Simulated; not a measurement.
# C₆H₁₀Cl₂Si: single points with varied inputs, part 2 of 2

Gaussian basis; the settings change from run to run.

**8. PBE-QIDH/ANO-RCC-VTZP**

This run has charge +1, multiplicity 2.

The input, in.yaml:

```yaml
crystal:
  periodic: [false, false, false]
  atoms:
    - {symbol: C, position_ang: [-2.538907, -0.660160, -1.355916]}
    - {symbol: C, position_ang: [-1.324699, -0.869799, -0.864092]}
    - {symbol: C, position_ang: [-1.002380, -1.051614, 0.580171]}
    - {symbol: Si, position_ang: [-0.393392, 0.537075, 1.349944]}
    - {symbol: Cl, position_ang: [-1.961568, 1.851373, 1.514182]}
    - {symbol: Cl, position_ang: [0.286779, 0.118903, 3.246814]}
    - {symbol: C, position_ang: [0.976678, 1.367669, 0.389853]}
    - {symbol: C, position_ang: [2.155723, 0.471333, 0.226682]}
    - {symbol: C, position_ang: [2.528209, -0.099462, -0.912114]}
    - {symbol: H, position_ang: [-2.697857, -0.512208, -2.417207]}
    - {symbol: H, position_ang: [-3.414754, -0.630078, -0.715709]}
    - {symbol: H, position_ang: [-0.475881, -0.886023, -1.543822]}
    - {symbol: H, position_ang: [-0.212605, -1.796413, 0.720749]}
    - {symbol: H, position_ang: [-1.875910, -1.376811, 1.152222]}
    - {symbol: H, position_ang: [1.240179, 2.282186, 0.931742]}
    - {symbol: H, position_ang: [0.561646, 1.663324, -0.578993]}
    - {symbol: H, position_ang: [2.723594, 0.262074, 1.130516]}
    - {symbol: H, position_ang: [3.385023, -0.760792, -0.957029]}
    - {symbol: H, position_ang: [1.998120, 0.085122, -1.841591]}
basis:
  gaussian: {orbitals: ANO-RCC-VTZP}
total_charge: 1
magnetization: {spin_polarized: true, initial_magnetization: 1}
hamiltonian: {xc: {name: PBE-QIDH}}
```

Launch:

```console
dft run in.yaml --threads 5 --pin off --events-out ev --progress --plain --max-ram 66560MiB --backend cuda --devices 0, --max-vram 37GiB
```

The program printed, cut to the lines that bear on the results:

```text
Functional definition: PBE-QIDH
  name "PBE-QIDH"
  cite "Brémond, Sancho-García, Pérez-Jiménez & Adamo, J. Chem. Phys. 141, 031101 (2014) doi:10.1063/1.4890314"
  cite "Perdew, Burke & Ernzerhof, Phys. Rev. Lett. 77, 3865 (1996) doi:10.1103/PhysRevLett.77.3865"
[...]
2458 factors; integrals over basis functions are off by at most 1.1e-3 eV
[...]
mean field -39359.29807935 eV, -1446.4275257256 hartree, gradient 2.9e-6 eV, S^2 0.759345; 4 other end points of the search recorded, 0 dependent functions left out
21 core orbitals not correlated: weight in the atoms' cores, before any rotation towards them, 1.000 or more for the frozen orbitals, at most 0.000 for the correlated occupied ones
reference -39359.29810083 eV, -1446.4275265151 hartree; 26, 25 occupied and 375, 376 virtual orbitals, 2458 factors
second order -44.62886731 eV of doubles, -0.00000000 eV of singles
Total energy: -39374.17438994 eV, -1446.9742200562 hartree
Relativity: scalar
```

Wall time 26 s (1 × H100 (card shared with other runs) with 5 threads of AMD EPYC 7R13, shared host); peak host memory 2.8 GiB.

⟨S²⟩ 0.759.

**9. r2SCAN/6-31G**

Set apart from the defaults: multiplicity 3, finite nuclei, relativity set to none, high accuracy, the search for lower states set to full.

Edit in.yaml of step 8 so:

```diff
@@ -23,5 +23,6 @@
 basis:
-  gaussian: {orbitals: ANO-RCC-VTZP}
-total_charge: 1
-magnetization: {spin_polarized: true, initial_magnetization: 1}
-hamiltonian: {xc: {name: PBE-QIDH}}
+  gaussian: {orbitals: 6-31G, nuclear_model: gaussian}
+magnetization: {spin_polarized: true, initial_magnetization: 2}
+hamiltonian: {xc: {name: r2SCAN}, pseudopotentials: {relativity: none}}
+accuracy: high
+scf: {lower_state_search: full}
```

Launch:

```console
dft run in.yaml --threads 5 --pin off --events-out ev --progress --plain --max-ram 66560MiB --backend cpu
```

The program printed, cut to the lines that bear on the results:

```text
Functional definition: r2SCAN
  name "r2SCAN"
  cite "Furness, Kaplan, Ning, Perdew & Sun, J. Phys. Chem. Lett. 11, 8208 (2020) doi:10.1021/acs.jpclett.0c02405"
  cite "Furness, Kaplan, Ning, Perdew & Sun, J. Phys. Chem. Lett. 11, 9248 (2020) doi:10.1021/acs.jpclett.0c03077"
  parent r2scan
[...]
2989 factors; integrals over basis functions are off by at most 1.4e-8 eV
[...]
mean field -39294.55982879 eV, -1444.0484388987 hartree, gradient 3.2e-8 eV, S^2 2.008908; 11 other end points of the search recorded, 0 dependent functions left out
reference -39294.55983074 eV, -1444.0484389704 hartree; 48, 46 occupied and 65, 67 virtual orbitals, 2989 factors
Total energy: -39294.55983074 eV, -1444.0484389704 hartree
```

Wall time 84 s (5 threads of AMD EPYC 7R13, shared host); peak memory 0.92 GiB.

⟨S²⟩ 2.009.

**10. r2SCAN50/6-31++G****

This run has atoms shaken by 0.15 Å, D3(BJ) with three-body dispersion.

The input, in.yaml:

```yaml
crystal:
  periodic: [false, false, false]
  atoms:
    - {symbol: C, position_ang: [-2.382890, -0.653315, -1.473116]}
    - {symbol: C, position_ang: [-1.191730, -0.737238, -1.030161]}
    - {symbol: C, position_ang: [-1.089288, -1.022332, 0.497506]}
    - {symbol: Si, position_ang: [-0.573870, 0.324638, 1.474196]}
    - {symbol: Cl, position_ang: [-2.157155, 1.973474, 1.651285]}
    - {symbol: Cl, position_ang: [0.373637, 0.250643, 3.348817]}
    - {symbol: C, position_ang: [1.251910, 1.309860, 0.580422]}
    - {symbol: C, position_ang: [2.120559, 0.528292, 0.612455]}
    - {symbol: C, position_ang: [2.653912, -0.080943, -1.038075]}
    - {symbol: H, position_ang: [-2.600891, -0.685412, -2.426724]}
    - {symbol: H, position_ang: [-3.506568, -0.506299, -0.539396]}
    - {symbol: H, position_ang: [-0.258989, -0.946547, -1.706195]}
    - {symbol: H, position_ang: [-0.154872, -1.779859, 0.752034]}
    - {symbol: H, position_ang: [-1.928733, -1.410675, 1.180941]}
    - {symbol: H, position_ang: [1.302761, 2.445586, 0.961711]}
    - {symbol: H, position_ang: [0.548955, 1.868276, -0.551404]}
    - {symbol: H, position_ang: [2.499021, 0.309678, 1.341150]}
    - {symbol: H, position_ang: [3.529553, -0.833808, -1.148349]}
    - {symbol: H, position_ang: [2.147513, 0.058605, -2.019790]}
basis:
  gaussian: {orbitals: "6-31++G**"}
hamiltonian: {xc: {name: r2SCAN50}, dispersion: d3bjatm}
```

The command is unchanged.

The program printed, cut to the lines that bear on the results:

```text
Functional definition: r2SCAN50
  name "r2SCAN50"
  cite "Bursch, Neugebauer, Ehlert & Grimme, J. Chem. Phys. 156, 134105 (2022) doi:10.1063/5.0086040"
  cite "Furness, Kaplan, Ning, Perdew & Sun, J. Phys. Chem. Lett. 11, 8208 (2020) doi:10.1021/acs.jpclett.0c02405"
  cite "Furness, Kaplan, Ning, Perdew & Sun, J. Phys. Chem. Lett. 11, 9248 (2020) doi:10.1021/acs.jpclett.0c03077"
  parent r2scan
[...]
2689 factors; their error is unknown
[...]
mean field -39287.65826463 eV, -1443.7948110940 hartree, gradient 3.9e-5 eV, S^2 0.000000; 0 other end points of the search recorded, 0 dependent functions left out
reference -39287.65829621 eV, -1443.7948122544 hartree; 47, 47 occupied and 196, 196 virtual orbitals, 2689 factors
Total energy: -39287.92417136 eV, -1443.8045829860 hartree
```

Run time: 12 s. Hardware: 5 threads of AMD EPYC 7R13, shared host; peak memory 1.1 GiB.

**11. All runs side by side**

```
                level  charge  multiplicity  geometry  functions  energy (eV)   time
     SVWN5/def2-TZVPD       0             1    shaken        447   -39137.999  9.5 s
     HSE06/cc-pVTZ-DK       0             1   relaxed        422   -39390.463   13 s
         BHLYP/STO-3G       0             3    shaken         67   -38861.398    7 s
       B3LYP5/cc-pVDZ       0             1    shaken        188   -39298.556  5.5 s
   r2SCANh/def2-TZVPD       1             2    scaled        447   -39297.474   22 s
    PBE0-DH/def2-SVPD       0             1    shaken        278   -39262.482   36 s
PBE-QIDH/ANO-RCC-VTZP       1             2   relaxed        422   -39374.174   26 s
         r2SCAN/6-31G       0             3   relaxed        113   -39294.560   84 s
   r2SCAN50/6-31++G**       0             1    shaken        243   -39287.924   12 s
```

**12. Results**

What follows sums up all 2 parts.

| quantity | value |
| --- | --- |
| runs | 9 |
| quickest | B3LYP5/cc-pVDZ, 5.5 s |
| slowest | r2SCAN/6-31G, 84 s |

The runs differ in state or geometry as well as level, so their energies can't be set against each other. Run time spans a factor of 15, from B3LYP5/cc-pVDZ to r2SCAN/6-31G. The jobs differ in tasks and options as well as level. At the PBE0-D4/def2-TZVP geometry and in the same state, runs without warnings or point charges leave forces up to 0.19 eV/Å (HSE06/cc-pVTZ-DK), against 28.8 eV/Å where the atoms were moved.
